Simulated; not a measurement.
# AsH+ (doublet): wave-function methods side by side at distance As1–H2 = 1.902 Å, cc-pVTZ, part 2 of 2

Gaussian basis; cc-pVTZ, core rule «outside noble gas», up to 14 orbitals frozen.

**9. CASSCF and MRCISD+Q, 3 electrons in 3 orbitals**

File in.yaml:

```yaml
crystal:
  periodic: [false, false, false]
  atoms:
    - {symbol: As, position_ang: [0.000000, 0.000000, 0.000000]}
    - {symbol: H, position_ang: [0.000000, 0.000000, 1.902000]}
basis:
  gaussian: {orbitals: cc-pVTZ}
total_charge: 1
magnetization: {spin_polarized: false, initial_magnetization: 1}
correlation: {method: fic_mrcisd_q, electrons: outside_noble_gas, active_space: {window: {electrons: 3, orbitals: 3}}}
```

Command:

```console
$ dft run in.yaml --threads 1 --pin off --events-out ev --progress --plain --max-ram 2393MiB
```

Output, cut to the lines that bear on the results:

```text
Functional definition: HF
  name "HF"
  cite "Fock, Z. Phys. 61, 126 (1930) doi:10.1007/BF01340294"
  parent pbe
[...]
359 factors; integrals over basis functions are off by at most 1.1e-3 eV
[...]
mean field -60801.95018222 eV, -2234.4304561545 hartree, gradient 2.4e-6 eV, S^2 0.750000; 3 other end points of the search recorded, 0 dependent functions left out
reference -60801.95018222 eV, -2234.4304561545 hartree; 17, 16 occupied and 40, 41 virtual orbitals, 359 factors
state -60802.73050637 eV, -2234.4591325382 hartree
contracted CI cycle   1: correlation 0.00000000 eV, 0.0000000000 hartree, residual 1.12e1 eV
contracted CI cycle   2: correlation -2.21579400 eV, -0.0814289274 hartree, residual 2.07e0 eV
contracted CI cycle   3: correlation -2.30198045 eV, -0.0845962210 hartree, residual 6.64e-1 eV
contracted CI cycle   4: correlation -2.31100310 eV, -0.0849277974 hartree, residual 2.72e-1 eV
[...]
contracted CI cycle   7: correlation -2.60407428 eV, -0.0956979647 hartree, residual 1.41e-2 eV
contracted CI cycle   8: correlation -2.60407804 eV, -0.0956981028 hartree, residual 4.40e-3 eV
contracted CI cycle   9: correlation -2.60407847 eV, -0.0956981185 hartree, residual 1.49e-3 eV
contracted CI cycle  10: correlation -2.60407852 eV, -0.0956981207 hartree, residual 6.15e-4 eV
contracted CI cycle  11: correlation -2.60407853 eV, -0.0956981210 hartree, residual 2.38e-4 eV
state -60802.38928733 eV, -2234.4465929698 hartree; corrected -60805.19050693 eV, -2234.5495358912 hartree
state -60802.38928733 eV, -2234.4465929698 hartree; corrected -60805.19050693 eV, -2234.5495358912 hartree
the orbitals are reached from a further start. From the first start the search ends at -60802.73050195 eV, -2234.4591323757 hartree
WARN: the results are in doubt because another end's mean lies 0.341 eV lower, and its corrected mean 0.014 eV higher
Total energy: -60805.19050693 eV, -2234.5495358912 hartree
In doubt: another end's mean lies 0.341 eV lower, and its corrected mean 0.014 eV higher
```

Wall time 2 s (1 thread of Arm Neoverse V2, shared host).

From the report: 4 determinants; active occupations 1.96, 1.00, 0.04. Mind the lines of doubt at the end of the log.

**10. CASSCF and NEVPT2, 3 electrons in 3 orbitals**

in.yaml, as its differences from that of step 9:

```diff
@@ -9,2 +9,2 @@
 magnetization: {spin_polarized: false, initial_magnetization: 1}
-correlation: {method: fic_mrcisd_q, electrons: outside_noble_gas, active_space: {window: {electrons: 3, orbitals: 3}}}
+correlation: {method: sc_nevpt2, electrons: outside_noble_gas, active_space: {window: {electrons: 3, orbitals: 3}}}
```

Same command.

Output, cut to the lines that bear on the results:

```text
Functional definition: HF
  name "HF"
  cite "Fock, Z. Phys. 61, 126 (1930) doi:10.1007/BF01340294"
  parent pbe
[...]
359 factors; integrals over basis functions are off by at most 1.1e-3 eV
[...]
mean field -60801.95018222 eV, -2234.4304561545 hartree, gradient 2.4e-6 eV, S^2 0.750000; 3 other end points of the search recorded, 0 dependent functions left out
reference -60801.95018222 eV, -2234.4304561545 hartree; 17, 16 occupied and 40, 41 virtual orbitals, 359 factors
state -60802.73050637 eV, -2234.4591325382 hartree
state -60802.73050637 eV, -2234.4591325382 hartree; corrected -60804.59312071 eV, -2234.5275823527 hartree
state -60802.38928733 eV, -2234.4465929698 hartree
state -60802.38928733 eV, -2234.4465929698 hartree; corrected -60804.41017089 eV, -2234.5208590708 hartree
state -60802.73050637 eV, -2234.4591325382 hartree; corrected -60804.59312071 eV, -2234.5275823527 hartree
Total energy: -60804.59312071 eV, -2234.5275823527 hartree
```

It took 1.6 s on 1 thread of Arm Neoverse V2, shared host.

From the report: 5 determinants; active occupations 1.92, 1.00, 0.08.

**11. CASSCF and MRCISD+Q, 5 electrons in 5 orbitals**

File in.yaml:

```yaml
crystal:
  periodic: [false, false, false]
  atoms:
    - {symbol: As, position_ang: [0.000000, 0.000000, 0.000000]}
    - {symbol: H, position_ang: [0.000000, 0.000000, 1.902000]}
basis:
  gaussian: {orbitals: cc-pVTZ}
total_charge: 1
magnetization: {spin_polarized: false, initial_magnetization: 1}
correlation: {method: fic_mrcisd_q, electrons: outside_noble_gas, active_space: {window: {electrons: 5, orbitals: 5}, shells: [{species: As, l: s, shell: 4}, {species: As, l: p, shell: 4}, {species: H, l: s, shell: 1}]}}
```

Launched as before.

Output, cut to the lines that bear on the results:

```text
Functional definition: HF
  name "HF"
  cite "Fock, Z. Phys. 61, 126 (1930) doi:10.1007/BF01340294"
  parent pbe
[...]
593 factors; integrals over basis functions are off by at most 1.7e-7 eV
[...]
mean field -60801.95018512 eV, -2234.4304562613 hartree, gradient 3.1e-6 eV, S^2 0.750000; 2 other end points of the search recorded, 0 dependent functions left out
reference -60801.95018512 eV, -2234.4304562613 hartree; 17, 16 occupied and 40, 41 virtual orbitals, 593 factors
state -60803.19010562 eV, -2234.4760224991 hartree
contracted CI cycle   1: correlation 0.00000000 eV, 0.0000000000 hartree, residual 1.04e1 eV
contracted CI cycle   2: correlation -1.80558489 eV, -0.0663540207 hartree, residual 2.13e0 eV
contracted CI cycle   3: correlation -1.87841323 eV, -0.0690304129 hartree, residual 5.08e-1 eV
contracted CI cycle   4: correlation -1.88239281 eV, -0.0691766600 hartree, residual 1.42e-1 eV
contracted CI cycle   5: correlation -1.88267871 eV, -0.0691871664 hartree, residual 4.19e-2 eV
contracted CI cycle   6: correlation -1.88270322 eV, -0.0691880672 hartree, residual 1.21e-2 eV
contracted CI cycle   7: correlation -1.88270531 eV, -0.0691881439 hartree, residual 3.50e-3 eV
contracted CI cycle   8: correlation -1.88270549 eV, -0.0691881505 hartree, residual 9.49e-4 eV
state -60803.19010562 eV, -2234.4760224991 hartree; corrected -60805.15245850 eV, -2234.5481376371 hartree
Total energy: -60805.15245850 eV, -2234.5481376371 hartree
Checks for a lower state left out: starts, orbital_swaps
```

Run time: 1.3 s. Hardware: 1 thread of Arm Neoverse V2, shared host.

From the report: 24 determinants; active occupations 1.97, 1.91, 1.00, 0.08, 0.04.

**12. CASSCF and NEVPT2, 5 electrons in 5 orbitals**

File in.yaml:

```yaml
crystal:
  periodic: [false, false, false]
  atoms:
    - {symbol: As, position_ang: [0.000000, 0.000000, 0.000000]}
    - {symbol: H, position_ang: [0.000000, 0.000000, 1.902000]}
basis:
  gaussian: {orbitals: cc-pVTZ}
total_charge: 1
magnetization: {spin_polarized: false, initial_magnetization: 1}
correlation: {method: sc_nevpt2, electrons: outside_noble_gas, active_space: {window: {electrons: 5, orbitals: 5}, shells: [{species: As, l: s, shell: 4}, {species: As, l: p, shell: 4}, {species: H, l: s, shell: 1}]}}
```

Launched as before.

Output:

```text
Functional definition: HF
  name "HF"
  cite "Fock, Z. Phys. 61, 126 (1930) doi:10.1007/BF01340294"
  parent pbe
  exchange = exact_x
  correlation = 0
593 factors; integrals over basis functions are off by at most 1.7e-7 eV
mean field evaluation 1: about -60801.7364 eV, gradient 6.9e0 eV
mean field evaluation 2: about -60801.7367 eV, gradient 6.9e0 eV
mean field evaluation 4: about -60801.9488 eV, gradient 4.9e-1 eV
mean field evaluation 8: about -60801.9502 eV, gradient 2.0e-4 eV
mean field evaluation 16: about -60801.9502 eV, gradient 1.4e-6 eV
mean field -60801.95018512 eV, -2234.4304562613 hartree, gradient 3.1e-6 eV, S^2 0.750000; 2 other end points of the search recorded, 0 dependent functions left out
reference -60801.95018512 eV, -2234.4304562613 hartree; 17, 16 occupied and 40, 41 virtual orbitals, 593 factors
state -60803.19010562 eV, -2234.4760224991 hartree
state -60803.19010562 eV, -2234.4760224991 hartree; corrected -60804.67574383 eV, -2234.5306186964 hartree
Total energy: -60804.67574383 eV, -2234.5306186964 hartree
Checks for a lower state left out: starts, orbital_swaps
```

It took 0.9 s on 1 thread of Arm Neoverse V2, shared host.

From the report: 24 determinants; active occupations 1.97, 1.91, 1.00, 0.08, 0.04.

**13. Full CI**

File in.yaml:

```yaml
crystal:
  periodic: [false, false, false]
  atoms:
    - {symbol: As, position_ang: [0.000000, 0.000000, 0.000000]}
    - {symbol: H, position_ang: [0.000000, 0.000000, 1.902000]}
basis:
  gaussian: {orbitals: cc-pVTZ}
total_charge: 1
magnetization: {spin_polarized: false, initial_magnetization: 1}
correlation: {method: fci, electrons: outside_noble_gas}
```

Same command.

Output:

```text
Functional definition: HF
  name "HF"
  cite "Fock, Z. Phys. 61, 126 (1930) doi:10.1007/BF01340294"
  parent pbe
  exchange = exact_x
  correlation = 0
593 factors; integrals over basis functions are off by at most 1.7e-7 eV
mean field evaluation 1: about -60801.7364 eV, gradient 6.9e0 eV
mean field evaluation 2: about -60801.7367 eV, gradient 6.9e0 eV
mean field evaluation 4: about -60801.9488 eV, gradient 4.9e-1 eV
mean field evaluation 8: about -60801.9502 eV, gradient 2.0e-4 eV
mean field evaluation 16: about -60801.9502 eV, gradient 1.4e-6 eV
mean field -60801.95018512 eV, -2234.4304562613 hartree, gradient 3.1e-6 eV, S^2 0.750000; 2 other end points of the search recorded, 0 dependent functions left out
mean field evaluation 32: about -60802.0898 eV, gradient 4.6e-3 eV
14 core orbitals not correlated: weight in the atoms' cores, before any rotation towards them, 1.000 or more for the frozen orbitals, at most 0.000 for the correlated occupied ones
reference -60801.95018512 eV, -2234.4304562613 hartree; 3, 2 occupied and 40, 41 virtual orbitals, 593 factors
state -60805.15879365 eV, -2234.5483704498 hartree
Total energy: -60805.15879365 eV, -2234.5483704498 hartree
```

It took 37 s on 1 thread of Arm Neoverse V2, shared host; peak memory 0.42 GiB.

From the report: 2,785,730 determinants, symmetry B1.

**14. Natural occupations**

Natural occupations of the FCI state about the gap (report; correlated orbitals 1 to 10): 1.939, 1.888, 0.987, 0.082, 0.042, 0.012, 0.011, 0.009, 0.008, 0.005. The count of effectively unpaired electrons, Σ n²(2 − n)², is 1.09; a single determinant of this spin has 1.

**15. The ladder**

The yardstick is full CI for this spin, exact in this basis with these frozen cores. Rows without a time come out of other runs: HF, MP2 and CCSD of CCSD(T), CCSDT of CCSDT(Q), CASSCF and MRCISD of the multireference runs.

Differences are taken before rounding.

| method | energy from the lowest RHF (kJ/mol) | from FCI (kJ/mol) | time |
| --- | --- | --- | --- |
| RHF | 0.0 | +309.6 |  |
| UHF | -13.5 | +296.1 |  |
| RMP2 | -233.6 | +76.0 |  |
| UMP2 | -231.1 | +78.5 |  |
| CISD | -289.9 | +19.7 | 0.87 s |
| RCCSD | -298.7 | +10.9 |  |
| UCCSD | -299.4 | +10.2 |  |
| RCCSD(T) | -307.4 | +2.2 | 1.6 s |
| UCCSD(T) | -307.7 | +1.9 | 2.4 s |
| BCCD(T) | -307.3 | +2.2 | 1.8 s |
| RCCSDT | -309.3 | +0.3 |  |
| UCCSDT | -309.7 | -0.2 |  |
| RCCSDT(Q) | -309.6 | 0.0 | 10 s |
| UCCSDT(Q) | -310.0 | -0.4 | 10 s |
| CASSCF pair | -75.3 | +234.3 |  |
| NEVPT2 pair | -255.0 | +54.6 | 1.6 s |
| CASSCF valence | -119.6 | +189.9 |  |
| NEVPT2 valence | -263.0 | +46.6 | 0.9 s |
| MRCISD valence | -301.3 | +8.3 |  |
| MRCISD+Q valence | -309.0 | +0.6 | 1.3 s |
| FCI | -309.6 | 0 | 37 s |

Among the levels timed on like hardware and quicker than the yardstick, those that no quicker one beats, quickest first: CISD (0.87 s, +19.7 kJ/mol); MRCISD+Q valence (1.3 s, +0.6 kJ/mol); RCCSDT(Q) (10 s, 0.0 kJ/mol).

Not comparable, so not listed: CASSCF and MRCISD+Q, 3 electrons in 3 orbitals (they don't share determinant, frozen orbitals or solution with the rows shown, or repeat one).

**16. Summary of results**

What follows sums up all 2 parts.

| quantity | value |
| --- | --- |
| FCI below the RHF energy | -3.2086 eV |
| RMP2 from FCI | +76.0 kJ/mol |
| UMP2 from FCI | +78.5 kJ/mol |
| RCCSD from FCI | +10.9 kJ/mol |
| RCCSD(T) from FCI | +2.2 kJ/mol |
| UCCSD(T) from FCI | +1.9 kJ/mol |
| RCCSDT(Q) from FCI | 0.0 kJ/mol |
| UCCSDT(Q) from FCI | -0.4 kJ/mol |
| NEVPT2 pair from FCI | +54.6 kJ/mol |
| NEVPT2 valence from FCI | +46.6 kJ/mol |
| MRCISD+Q valence from FCI | +0.6 kJ/mol |
| levels within 1 kcal/mol (43 meV) | RCCSD(T), UCCSD(T), BCCD(T), RCCSDT, UCCSDT, RCCSDT(Q), UCCSDT(Q), MRCISD+Q valence |
| T1 diagnostic | 0.023 |
| effectively unpaired electrons | 1.09 |

What this shows: RCCSD(T) misses by +2.2 kJ/mol, 0.7 % of the correlation energy. UCCSDT(Q) falls below full CI: unrestricted runs freeze a spin-polarised core, another one than full CI's, and coupled cluster isn't variational. One determinant dominates. Of the multireference levels listed MRCISD+Q valence comes nearest in total energy (+0.6 kJ/mol), which doesn't show that its space is the better one. These misses are within one basis, not against nature; the frozen cores of restricted and unrestricted runs differ, which can shift their rows.

For cost: RCCSDT(Q) gets within 0.0 kJ/mol in 10 s, where FCI took 37 s; the quickest level in the cost chart, CISD, takes 0.87 s and misses by 19.7 kJ/mol.
